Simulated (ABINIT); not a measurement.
Runs of ABINIT 10.8.3 (patched build) on TaF3. It takes space group Pm-3m (No. 221, cubic). The conventional cell has a = 3.901 Å, b = 3.901 Å, c = 3.901 Å, α = 90.00°, β = 90.00°, γ = 90.00°. Around Ta (site symmetry m-3m) lie 6 F at 1.95 Å. F (site symmetry 4/mmm) is surrounded by 2 Ta at 1.95 Å. 

| level | gap on the mesh (eV) | pressure (GPa) |
| --- | --- | --- |
| PW91 | none | 24.2 |
| RPBE | none | 28.3 |
| BLYP | none | 28.0 |
| AM05 | none | (a) |
| WC | none | 20.3 |
| r2SCAN | none | (b) |
| PBEsol | none | 19.9 |
| SCAN | none | 19.2 |

Alike in all rows: task band structure; potentials or basis JTH PAW PBE v2.0; no spin polarisation; cell as given; k mesh 7 × 7 × 7; cutoff (eV) 762; smearing fermi-dirac 0.05 eV.

Question: Fill in the values left out.

Answer: (a) 20.4; (b) 21.2.

Caveats: the PAW data sets were made with another functional, which shifts forces and pressure a little; spin-orbit coupling is left out, which moves the levels of the heavy elements; the atomic spheres overlap; the pressure on the cell as given is tens of GPa (some runs).

A k mesh can miss the band edges, and the runs leave out spin-orbit coupling on Ta.

A gap of «none» marks a metal or a gap under the smearing width.

Runs at the PBE level aren't shown here.

Cost: 8 timed runs behind this (inputs of 4 atoms) took 2.3 to 6.6 min of wall time each (median 2.7 min), on one thread of Arm Neoverse V1. Of these: WC band structure, 2.3 min; RPBE band structure, 2.5 min; PBEsol band structure, 2.6 min; PW91 band structure, 2.8 min; SCAN band structure, 6.3 min; r2SCAN band structure, 6.6 min. Each time covers all that its run computed. The hosts were shared with other jobs.
